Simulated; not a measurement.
# An interface of Ti on AlN

The task, for AlN: build the interface, and read its line-up and energy.

Method: DFT PBE, scalar-relativistic, plane waves, PAW.

3 further runs of the same task are left out: 3 set aside as unsound or not needed.

### 1 The system as given

The structure is hexagonal, space group P6_3mc (No. 186). Conventional cell: a = 3.130 Å, b = 3.130 Å, c = 5.018 Å, α = 90.00°, β = 90.00°, γ = 120.00°. Around Al (site symmetry 3m) lie 4 N at 1.90 to 1.91 Å. N (site symmetry 3m) is surrounded by 4 Al at 1.90 to 1.91 Å.

As a file:

```cif
data_structure
_symmetry_space_group_name_H-M 'P6_3mc'
_symmetry_Int_Tables_number 186
_cell_length_a 3.1302
_cell_length_b 3.1302
_cell_length_c 5.0180
_cell_angle_alpha 90.000
_cell_angle_beta 90.000
_cell_angle_gamma 120.000
_cell_volume 42.58
loop_
_atom_site_label
_atom_site_type_symbol
_atom_site_symmetry_multiplicity
_atom_site_Wyckoff_symbol
_atom_site_fract_x
_atom_site_fract_y
_atom_site_fract_z
_atom_site_occupancy
Al1 Al 2 b 0.33333 0.66667 0.00173 1
N1 N 2 b 0.33333 0.66667 0.38327 1
```

This cell was relaxed beforehand with the same method: volume 10.65 Å³/atom, gap on the mesh 4.03 eV.

### 2 The interface cell

4 atoms of Ti (001) lie on 8 atoms of AlN (001), with vacuum above and below. The planes that meet are Al and Ti. The film is shifted by (0.5, 0.5) of the plane's vectors.

The stack as built. Its planes from the bottom up:

```
plane  atoms per cell  height over the lowest (Å)
    1               N                        0.00
    2              Al                        0.59
    3               N                        2.51
    4              Al                        3.10
    5               N                        5.02
    6              Al                        5.61
    7               N                        7.53
    8              Al                        8.12
    9              Ti                       10.55
   10              Ti                       12.75
   11              Ti                       14.96
   12              Ti                       17.16
```

### 3 The interface relaxed

File input.yaml:

```yaml
crystal:
  lattice:
    - [3.1302395627, 0.0, 0.0]
    - [-1.5651197813, 2.7108669812, 0.0]
    - [0.0, 0.0, 32.1579684638]
  atoms:
    - { symbol: "N", position: [0.3333333333, 0.6666666667, 0.2332236879] }
    - { symbol: Al, position: [0.6666666667, 0.3333333333, 0.2517079712] }
    - { symbol: "N", position: [0.6666666667, 0.3333333333, 0.3112444693] }
    - { symbol: Al, position: [0.3333333333, 0.6666666667, 0.3297287526] }
    - { symbol: "N", position: [0.3333333333, 0.6666666667, 0.3892652507] }
    - { symbol: Al, position: [0.6666666667, 0.3333333333, 0.407749534] }
    - { symbol: "N", position: [0.6666666667, 0.3333333333, 0.4672860321] }
    - { symbol: Al, position: [0.3333333333, 0.6666666667, 0.4857703154] }
    - { symbol: Ti, position: [0.8333333333, 0.1666666667, 0.5613347902] }
    - { symbol: Ti, position: [0.5, 0.5, 0.6298152975] }
    - { symbol: Ti, position: [0.8333333333, 0.1666666667, 0.6982958048] }
    - { symbol: Ti, position: [0.5, 0.5, 0.7667763121] }
basis:
  ecutwfc: 420
kpoints:
  mp_grid: { grid: [12, 12, 1] }
hamiltonian:
  xc: pbe
scf:
  occupations: { method: gaussian, width: 0.1 }
output:
  forces: true
  eigenvalues: true
  populations: true
  write_density: true
  write_potential: true
  elf: true
  volumetric_format: npy
relax:
  adjacent_minimum: "off"
  f_tol: 0.03
  max_steps: 70
efield:
  axis: 3
  dipole_correction: true
  ramp_width: 0.04
```

Run with:

```
> dft run input.yaml --threads 4 --pin off --max-ram 10240MiB --backend cpu --events-out ev --progress --plain --runs-dir out
```

The log of the run:

```text
Warning: RAYON_NUM_THREADS=4 ignored (pool sized by the plan → 4); use --threads N
Engine: dft, x86_64-unknown-linux-gnu
Pseudopotentials: kind: paw
Pseudopotential: N, paw, valence charge 5, recommended cutoff 420 eV (normal), N.paw
Pseudopotential: Al, paw, valence charge 3, recommended cutoff 420 eV (normal), Al.paw
Pseudopotential: Ti, paw, valence charge 12, recommended cutoff 420 eV (normal), Ti.paw
Functional definition: PBE
  parameter kappa = 0.804
  parameter beta = 0.06672455060314922
  exchange = pbe_x(kappa = kappa, mu = beta*pi^2/3)
  correlation = pbe_c(beta = beta)
Crystal: 12 atoms, lattice volume = 272.882 Å³
Basis set: ecut = 420 eV, 5291 PW (Γ), exchange–correlation on 48×48×432 points (8 copies of the dense FFT grid, shifted against one another)
Bands: 52, of which v1, the nominal top of the filled ones, is band 40 counted from 1 (39 counted from 0)
Symmetry: 2 space group operations
Space group: Cm (ITA 8), of the structure as read, at distance tolerance 6.5e-5 Å
k-points: 43 of 144 (time reversal used)
Non-local potential: N, projectors of the file, l = 0: 2, l = 1: 2, l = 2: 1
Non-local potential: Al, projectors of the file, l = 0: 2, l = 1: 2, l = 2: 1
Non-local potential: Ti, projectors of the file, l = 0: 3, l = 1: 2, l = 2: 3, l = 3: 1
PAW form: soft (Blöchl's): semilocal exchange-correlation on the pseudo side does not see the compensation charge
PAW one-centre angular grid: N, 110 points (default); XC on 64 Gauss nodes
PAW one-centre angular grid: Al, 110 points (default); XC on 64 Gauss nodes
PAW one-centre angular grid: Ti, 590 points (default); XC on 64 Gauss nodes
Initial density: superposition of atomic densities (neutral atoms: chi_scale 0, normalization atom), corrected by the library's trained network
Initial wavefunctions: pseudopotential atomic-orbital guess
Functional: x = pbe(κ = 0.804, μ = 0.2195149727645171), c = pbe(β = 0.06672455060314922)
SCF iter   1: F=—  HF=-13691.154941 eV  |F-HF|=—  |Δ(HF+E_count)|=         —  Δρ=1.86e-2  dr2=2.21e1  ethr=1.77e-3  p=0.158 e·Å  D=1.05e-1 V/Å  ΔV_dip=-3.37 eV  dr2_dipole=1.16e1  V_vac-E_F(+/−)=3.78/7.14 eV  ⟨swp⟩=9.8  Hψ=11255  notcnv=0
efield: sawtooth ramp at fractional position 0.9800 (placed from the atoms, in the widest stretch of the axis that holds none; the zero of the levels goes with the place), width 0.0400; the density the first Hamiltonian is built on has a dipole p = 0.158 e·Å; the dipole correction subtracts the counter field D = 1.05e-1 V/Å, which shifts the + side's vacuum level by -3.37 eV against the − side's; the planar-averaged density in the ramp window peaks in size at 1.7e-4 e/Å³
preconditioner: auto → LDOS  [metal: Δε(μ)=0.002 eV  Ē_g=5.934 eV  σ=0.100 eV  W_gap=0.01  n_scr=22 (ndim 8)  ℏωp=15.6 eV  f_vac=0.361  D(μ)=8.93/eV (n_scr^D=66)  β→1.0]
SCF iter   2: F=—  HF=-13691.314597 eV  |F-HF|=—  |Δ(HF+E_count)|=   1.60e-1  Δρ=4.23e-2  dr2=1.36e2  ethr=1.77e-3  p=0.172 e·Å  D=1.14e-1 V/Å  ΔV_dip=-3.66 eV  dr2_dipole=1.40e2  V_vac-E_F(+/−)=3.92/7.58 eV  ⟨swp⟩=2.0  Hψ=2859  notcnv=0  defer=112  recentre
SCF iter   3: F=—  HF=-13691.043406 eV  |F-HF|=—  |Δ(HF+E_count)|=   2.71e-1  Δρ=8.18e-3  dr2=5.12e0  ethr=1.77e-3  p=0.156 e·Å  D=1.03e-1 V/Å  ΔV_dip=-3.32 eV  dr2_dipole=3.45e0  V_vac-E_F(+/−)=4.01/7.32 eV  ⟨swp⟩=2.0  Hψ=2382  notcnv=0  defer=90
SCF iter   4: F=—  HF=-13691.024284 eV  |F-HF|=—  |Δ(HF+E_count)|=   1.91e-2  Δρ=3.47e-3  dr2=5.71e-1  ethr=1.77e-3  p=0.155 e·Å  D=1.03e-1 V/Å  ΔV_dip=-3.30 eV  dr2_dipole=6.45e-1  V_vac-E_F(+/−)=4.14/7.45 eV  ⟨swp⟩=1.0  Hψ=2500  notcnv=0  defer=1
SCF iter   5: F=—  HF=-13691.022857 eV  |F-HF|=—  |Δ(HF+E_count)|=   1.43e-3  Δρ=1.95e-3  dr2=1.71e-1  ethr=7.14e-4  p=0.154 e·Å  D=1.02e-1 V/Å  ΔV_dip=-3.28 eV  dr2_dipole=1.56e-1  V_vac-E_F(+/−)=4.19/7.47 eV  ⟨swp⟩=1.0  Hψ=2127  notcnv=0  defer=20
SCF iter   6: F=—  HF=-13691.022141 eV  |F-HF|=—  |Δ(HF+E_count)|=   7.15e-4  Δρ=4.23e-4  dr2=1.69e-3  ethr=2.14e-4  p=0.154 e·Å  D=1.02e-1 V/Å  ΔV_dip=-3.28 eV  dr2_dipole=6.53e-4  V_vac-E_F(+/−)=4.21/7.48 eV  ⟨swp⟩=1.1  Hψ=2103  notcnv=0  defer=20
SCF iter   7: F=—  HF=-13691.021912 eV  |F-HF|=—  |Δ(HF+E_count)|=   2.29e-4  Δρ=5.54e-4  dr2=5.38e-3  ethr=2.12e-6  p=0.154 e·Å  D=1.02e-1 V/Å  ΔV_dip=-3.29 eV  dr2_dipole=5.78e-3  V_vac-E_F(+/−)=4.21/7.50 eV  ⟨swp⟩=2.0  Hψ=2929  notcnv=0  defer=20
SCF iter   8: F=—  HF=-13691.021901 eV  |F-HF|=—  |Δ(HF+E_count)|=   1.11e-5  Δρ=2.89e-4  dr2=5.24e-4  ethr=2.12e-6  p=0.154 e·Å  D=1.02e-1 V/Å  ΔV_dip=-3.29 eV  dr2_dipole=1.30e-4  V_vac-E_F(+/−)=4.22/7.51 eV  ⟨swp⟩=1.0  Hψ=2083  notcnv=0  defer=20
SCF iter   9: F=—  HF=-13691.021899 eV  |F-HF|=—  |Δ(HF+E_count)|=   2.54e-6  Δρ=9.31e-5  dr2=3.18e-4  ethr=6.55e-7  p=0.154 e·Å  D=1.02e-1 V/Å  ΔV_dip=-3.29 eV  dr2_dipole=2.54e-4  V_vac-E_F(+/−)=4.23/7.51 eV  ⟨swp⟩=2.0  Hψ=2862  notcnv=0  defer=20
SCF iter  10: F=—  HF=-13691.021906 eV  |F-HF|=—  |Δ(HF+E_count)|=   7.20e-6  Δρ=9.59e-5  dr2=7.55e-5  ethr=3.97e-7  p=0.154 e·Å  D=1.02e-1 V/Å  ΔV_dip=-3.29 eV  dr2_dipole=2.88e-5  V_vac-E_F(+/−)=4.22/7.51 eV  ⟨swp⟩=1.0  Hψ=2071  notcnv=0  defer=20
SCF iter  11: F=—  HF=-13691.021905 eV  |F-HF|=—  |Δ(HF+E_count)|=   5.36e-7  Δρ=4.80e-5  dr2=4.92e-5  ethr=2.81e-8  p=0.154 e·Å  D=1.02e-1 V/Å  ΔV_dip=-3.28 eV  dr2_dipole=2.30e-5  V_vac-E_F(+/−)=4.22/7.51 eV  ⟨swp⟩=21.3  Hψ=23200  notcnv=0
SCF iter  12: F=-13691.021894 eV  HF=-13691.021904 eV  |F-HF|=1.01e-5  |Δ(HF+E_count)|=   1.32e-6  Δρ=3.10e-5  dr2=1.12e-5  ethr=2.81e-8  p=0.154 e·Å  D=1.02e-1 V/Å  ΔV_dip=-3.28 eV  dr2_dipole=7.64e-7  V_vac-E_F(+/−)=4.22/7.50 eV  ⟨swp⟩=12.4  Hψ=18014  notcnv=0
SCF 1 converged in 12 iterations: F = -13691.021894 eV  dr2 = 1.12e-5
relax step   1: F+E_penalty+E_count = -13691.02189400 eV  Δ(F+E_penalty+E_count) = +0.000e0 eV  max|allowed force component| = 2.167e0 eV/Å  Δτ_max = 0.0000 Å  (12 SCF iters, dr2 threshold 2.25e-5 eV, accepted)
[... from here on, the SCF cycles and remarks between the steps are left out ...]
relax step   2: F+E_penalty+E_count = -13691.36303875 eV  Δ(F+E_penalty+E_count) = -3.411e-1 eV  max|allowed force component| = 1.446e0 eV/Å  Δτ_max = 0.1945 Å  (11 SCF iters, dr2 threshold 1.00e-4 eV, accepted)
relax step   3: F+E_penalty+E_count = -13691.58935050 eV  Δ(F+E_penalty+E_count) = -2.263e-1 eV  max|allowed force component| = 5.359e-1 eV/Å  Δτ_max = 0.1961 Å  (9 SCF iters, dr2 threshold 1.00e-4 eV, accepted)
relax step   4: F+E_penalty+E_count = -13691.71198249 eV  Δ(F+E_penalty+E_count) = -1.226e-1 eV  max|allowed force component| = 2.353e-1 eV/Å  Δτ_max = 0.1949 Å  (9 SCF iters, dr2 threshold 3.94e-5 eV, accepted)
relax step   5: F+E_penalty+E_count = -13691.79194521 eV  Δ(F+E_penalty+E_count) = -7.996e-2 eV  max|allowed force component| = 1.383e-1 eV/Å  Δτ_max = 0.1955 Å  (10 SCF iters, dr2 threshold 7.60e-6 eV, accepted)
relax step   6: F+E_penalty+E_count = -13691.82765207 eV  Δ(F+E_penalty+E_count) = -3.571e-2 eV  max|allowed force component| = 1.705e-1 eV/Å  Δτ_max = 0.1947 Å  (12 SCF iters, dr2 threshold 3.69e-6 eV, accepted)
relax step   7: F+E_penalty+E_count = -13691.83135717 eV  Δ(F+E_penalty+E_count) = -3.705e-3 eV  max|allowed force component| = 2.514e-1 eV/Å  Δτ_max = 0.1645 Å  (9 SCF iters, dr2 threshold 1.00e-5 eV, accepted)
relax step   8: F+E_penalty+E_count = -13691.83836394 eV  Δ(F+E_penalty+E_count) = -7.007e-3 eV  max|allowed force component| = 2.429e-2 eV/Å  Δτ_max = 0.0225 Å  (9 SCF iters, dr2 threshold 6.32e-5 eV, accepted)
relax step   9: F+E_penalty+E_count = -13691.83836878 eV  Δ(F+E_penalty+E_count) = -4.837e-6 eV  max|allowed force component| = 2.480e-2 eV/Å  Δτ_max = 0.0000 Å  (9 SCF iters, accepted)
SCF converged after 9 iterations
Free energy (F): -13691.838369 eV
Harris-Foulkes:  -13691.838369 eV  (|F-HF|=9.11e-8)
Internal energy: -13691.775043 eV  (E = F + TS)
E sigma→0 (E₀):  -13691.806706 eV
Entropy (-TS):   -0.063326 eV (-5.277 meV/atom)
Fermi energy:    3.658575 eV
Dipole field:    D = 0.067871 V/Å  (p = 0.102353 e·Å, saw-weighted, corrected)
Work function:   Φ+ = 4.1175 eV   Φ− = 6.3001 eV
Levels:          The Fermi level and band energies are counted from a zero that moves with the ramp; work functions are not
--- Per-component energies (eV) ---
  E_band       = -1174.652341
  E_kinetic    = 1716.815773
  E_local      = -74904.086150  (includes V_loc(G=0)·N_el)
  E_nonlocal   = 256.305573
  E_hartree    = 36725.722141
  E_xc         = -792.179518
  E_vxc        = -912.730344  (∫ρ·V_xc dr)
  E_paw        = -6570.457482  (= ΣΔE_a)
  E_vpaw       = -775.736912  (= ΣTr[D̂ρ^β])
  E_aug_tail   = 0.000864  (compensation charges beyond the density's cutoff)
  E_efield     = 0.003473  (sawtooth field / dipole correction)
  E_vefield    = -6.702029  (∫n·V_field dr)
  E_ewald      = 29876.100282
  E_smearing   = -0.063326  (= −TS)
  E_closure    = -0.000000  (closes the sum)
  Σ components = -13691.838369   (vs F -13691.838369, Δ=0.00e0)
--- Forces (eV/Å), atoms counted from 1 ---
  atom   1  N     -0.00479940     0.00277093     0.00788757
  atom   2  Al     0.00511494    -0.00295311    -0.02480179
  atom   3  N     -0.00889111     0.00513329     0.01706012
  atom   4  Al     0.00616597    -0.00355992     0.00132911
  atom   5  N     -0.00598523     0.00345557    -0.01858696
  atom   6  Al     0.00740946    -0.00427786     0.02319257
  atom   7  N      0.00752713    -0.00434579    -0.00138694
  atom   8  Al     0.00557781    -0.00322035    -0.02417729
  atom   9  Ti    -0.01160922     0.00670259     0.01206735
  atom  10  Ti     0.00106699    -0.00061603     0.01468648
  atom  11  Ti     0.00225189    -0.00130013    -0.00520917
  atom  12  Ti    -0.00382667     0.00220933    -0.00210150
  max |Σ_I F_I| component: 4.04e-5 eV/Å
--- Band table (eV; the first three rows and the last of 43) ---
  k-point 0: bands = ["-53.3440", "-53.2384", "-53.1400", "-53.0955", "-29.8363", "-29.7075", "-29.4244", "-29.4242", "-29.3927", "-29.3141", "-29.3140", "-29.2172", "-29.2171", "-29.2074", "-29.1954", "-29.1953", "-12.8259", "-11.9092", "-11.0217", "-9.6436", "-3.3730", "-1.8845", "-1.4452", "-0.5734", "0.3390", "0.9005", "0.9012", "0.9793", "1.3209", "1.6495", "1.6505", "2.2450", "2.2460", "3.1330", "3.1341", "3.2052", "3.5836", "4.0117", "4.0118", "4.0421", "4.0422", "4.3580", "4.3583", "4.3606", "4.5287", "4.5288", "4.6104", "4.9840", "5.2893", "5.2910", "5.3956", "5.8350"]
[... 3 lines left out ...]
--- Relaxed structure (9 steps of the walk, 9 accepted, 0 SCFs on fresh bases) ---
  F+E_penalty+E_count = -13691.83836878 eV   max|allowed force component| = 2.480e-2 eV/Å
  atoms:
    - { symbol: N, position: [0.38867546151167104, 0.6113245384883289, 0.24643305808527025] }
    - { symbol: Al, position: [0.7219611927530739, 0.2780388072469261, 0.2552631922083737] }
    - { symbol: N, position: [0.7220404743052263, 0.27795952569477356, 0.3185072769299893] }
    - { symbol: Al, position: [0.3886168337615909, 0.611383166238409, 0.3311040208775904] }
    - { symbol: N, position: [0.3884646856915902, 0.6115353143084098, 0.3935950978407715] }
    - { symbol: Al, position: [0.7217064679066375, 0.2782935320933623, 0.40764896720599625] }
    - { symbol: N, position: [0.721533369719294, 0.27846663028070573, 0.4699799350361597] }
    - { symbol: Al, position: [0.3882214733287334, 0.6117785266712666, 0.485199075091666] }
    - { symbol: Ti, position: [0.7226280959046943, 0.27737190409530593, 0.5540205699606552] }
    - { symbol: Ti, position: [0.3894068433383543, 0.6105931566616457, 0.6211192297239441] }
    - { symbol: Ti, position: [0.7230704353582587, 0.2769295646417414, 0.6927057911553518] }
    - { symbol: Ti, position: [0.39034133302087537, 0.6096586669791244, 0.7566220036842319] }
--- Löwdin populations: 12 sites ---
  site symbol       q [e]
     0      N      5.9399
     1     Al      1.8429
     2      N      6.0232
     3     Al      1.8911
     4      N      6.0316
     5     Al      1.9010
     6      N      6.0052
     7     Al      2.3467
     8     Ti     11.6425
     9     Ti     11.8178
    10     Ti     11.8527
    11     Ti     11.8774
  spilling = 0.010350 (of n_electrons = 80.000000)
```

Run time: 2.2 min. Hardware: 4 threads of Intel Xeon Platinum 8488C (Sapphire Rapids), shared host; peak memory 1 GiB.

The steps of the relaxation:

```csv
step,energy from step 1 (eV/cell),largest force component (eV/Å)
1,0.0000,2.1666
2,-0.3411,1.4465
3,-0.5675,0.5359
4,-0.6901,0.2353
5,-0.7701,0.1383
6,-0.8058,0.1705
7,-0.8095,0.2514
8,-0.8165,0.0243
9,-0.8165,0.0248
```

Step 1 is the start.

A dipole layer in the vacuum cancels the field that periodic copies would set up if the slab's two faces differ.

From the log: work function 4.12 eV (top face), 6.30 eV (bottom face); dipole along +c 0.102 e·Å per cell.

Plane-averaged electrostatic potential energy of an electron across the slab, counted from the Fermi level:

(z (Å), V (eV)): (2.08, 6.30), (2.68, 6.30), (3.28, 6.30), (3.87, 6.30), (4.47, 6.30), (5.06, 6.29), (5.66, 6.26), (5.96, 6.21), (6.55, 5.76), (7.15, 3.04), (7.74, -9.23), (8.34, -7.31), (8.93, -0.80), (9.53, 1.33), (10.12, -10.41), (10.72, -7.15), (11.31, -2.13), (11.91, 0.98), (12.51, -10.26), (12.80, -11.72), (13.40, -5.22), (13.99, -0.66), (14.59, -2.32), (15.19, -12.54), (15.78, -6.22), (16.38, -2.34), (16.97, -2.17), (17.57, -9.70), (18.16, -8.90), (18.76, -1.47), (19.35, -5.35), (19.65, -9.17), (20.25, -9.71), (20.84, -1.91), (21.44, -2.25), (22.03, -9.95), (22.63, -8.91), (23.23, -1.85), (23.82, -7.07), (24.42, -10.98), (25.01, -4.98), (25.61, 1.41), (26.20, 3.31), (26.50, 3.69), (27.10, 4.00), (27.69, 4.09), (28.29, 4.11), (28.88, 4.12), (29.48, 4.12), (30.07, 4.12)

By site:

```
atom  Löwdin electrons
  N1              5.94
 Al2              1.84
  N3              6.02
 Al4              1.89
  N5              6.03
 Al6              1.90
  N7              6.01
 Al8              2.35
 Ti9             11.64
Ti10             11.82
Ti11             11.85
Ti12             11.88
```

The Löwdin counts miss 0.83 of the 80 electrons, which the atomic orbitals do not span, so they are no charges.

The maps below are laid out on this run's own conventional cell (a, b, c = 5.422, 3.130, 32.158 Å).

Density in a lattice plane of the grid's cell (edges 5.42 and 32.16 Å, at 0.000 of the third edge), which holds N and Al and Ti.

Ten even steps from '0' (0.00 e/Å³) to '9' (8.00 e/Å³):
```
000000
000000
000000
000000
009300
000083
000000
002000
000094
000000
000010
003100
000000
000010
004200
000000
000000
000000
000000
000000
```
Columns run along the first of these edges and rows up along the second, over one cell in 6 and 20 even steps from the bottom left corner. Atoms in the plane (fractional): N at (0.39, 0.25), Al at (0.72, 0.26), N at (0.72, 0.32), Al at (0.39, 0.33), N at (0.39, 0.39), Al at (0.72, 0.41), N at (0.72, 0.47), Al at (0.39, 0.49), Ti at (0.72, 0.55), Ti at (0.39, 0.62), Ti at (0.72, 0.69), Ti at (0.39, 0.76).

ELF in the same plane.

Ten even steps from ' ' (0.00) to '@' (0.88):
```
            
            
            
##++    ==++
==..++####**
----%%--++**
##==::..--==
**--++::****
----##::==**
..::  ::**++
    ..--@@%%
  ==**@@    
    ::..++==
    ..--@@%%
  ++++@@    
    ----    
            
            
            
            
```
Columns run along the first of these edges and rows up along the second, over one cell in 6 and 20 even steps from the bottom left corner. Atoms in the plane (fractional): N at (0.39, 0.25), Al at (0.72, 0.26), N at (0.72, 0.32), Al at (0.39, 0.33), N at (0.39, 0.39), Al at (0.72, 0.41), N at (0.72, 0.47), Al at (0.39, 0.49), Ti at (0.72, 0.55), Ti at (0.39, 0.62), Ti at (0.72, 0.69), Ti at (0.39, 0.76).

Both are smooth fields of the valence electrons: close to the nuclei they are not physical.

The highest ELF values outside the cores: 0.90 on the N–Al line, 0.7 Å from N; 0.90 beside Al, off the lines to its neighbours, 1.1 Å from Al; 0.82 between the atoms, 1.8 Å from Ti.

(Continued in part 2 of 2.)
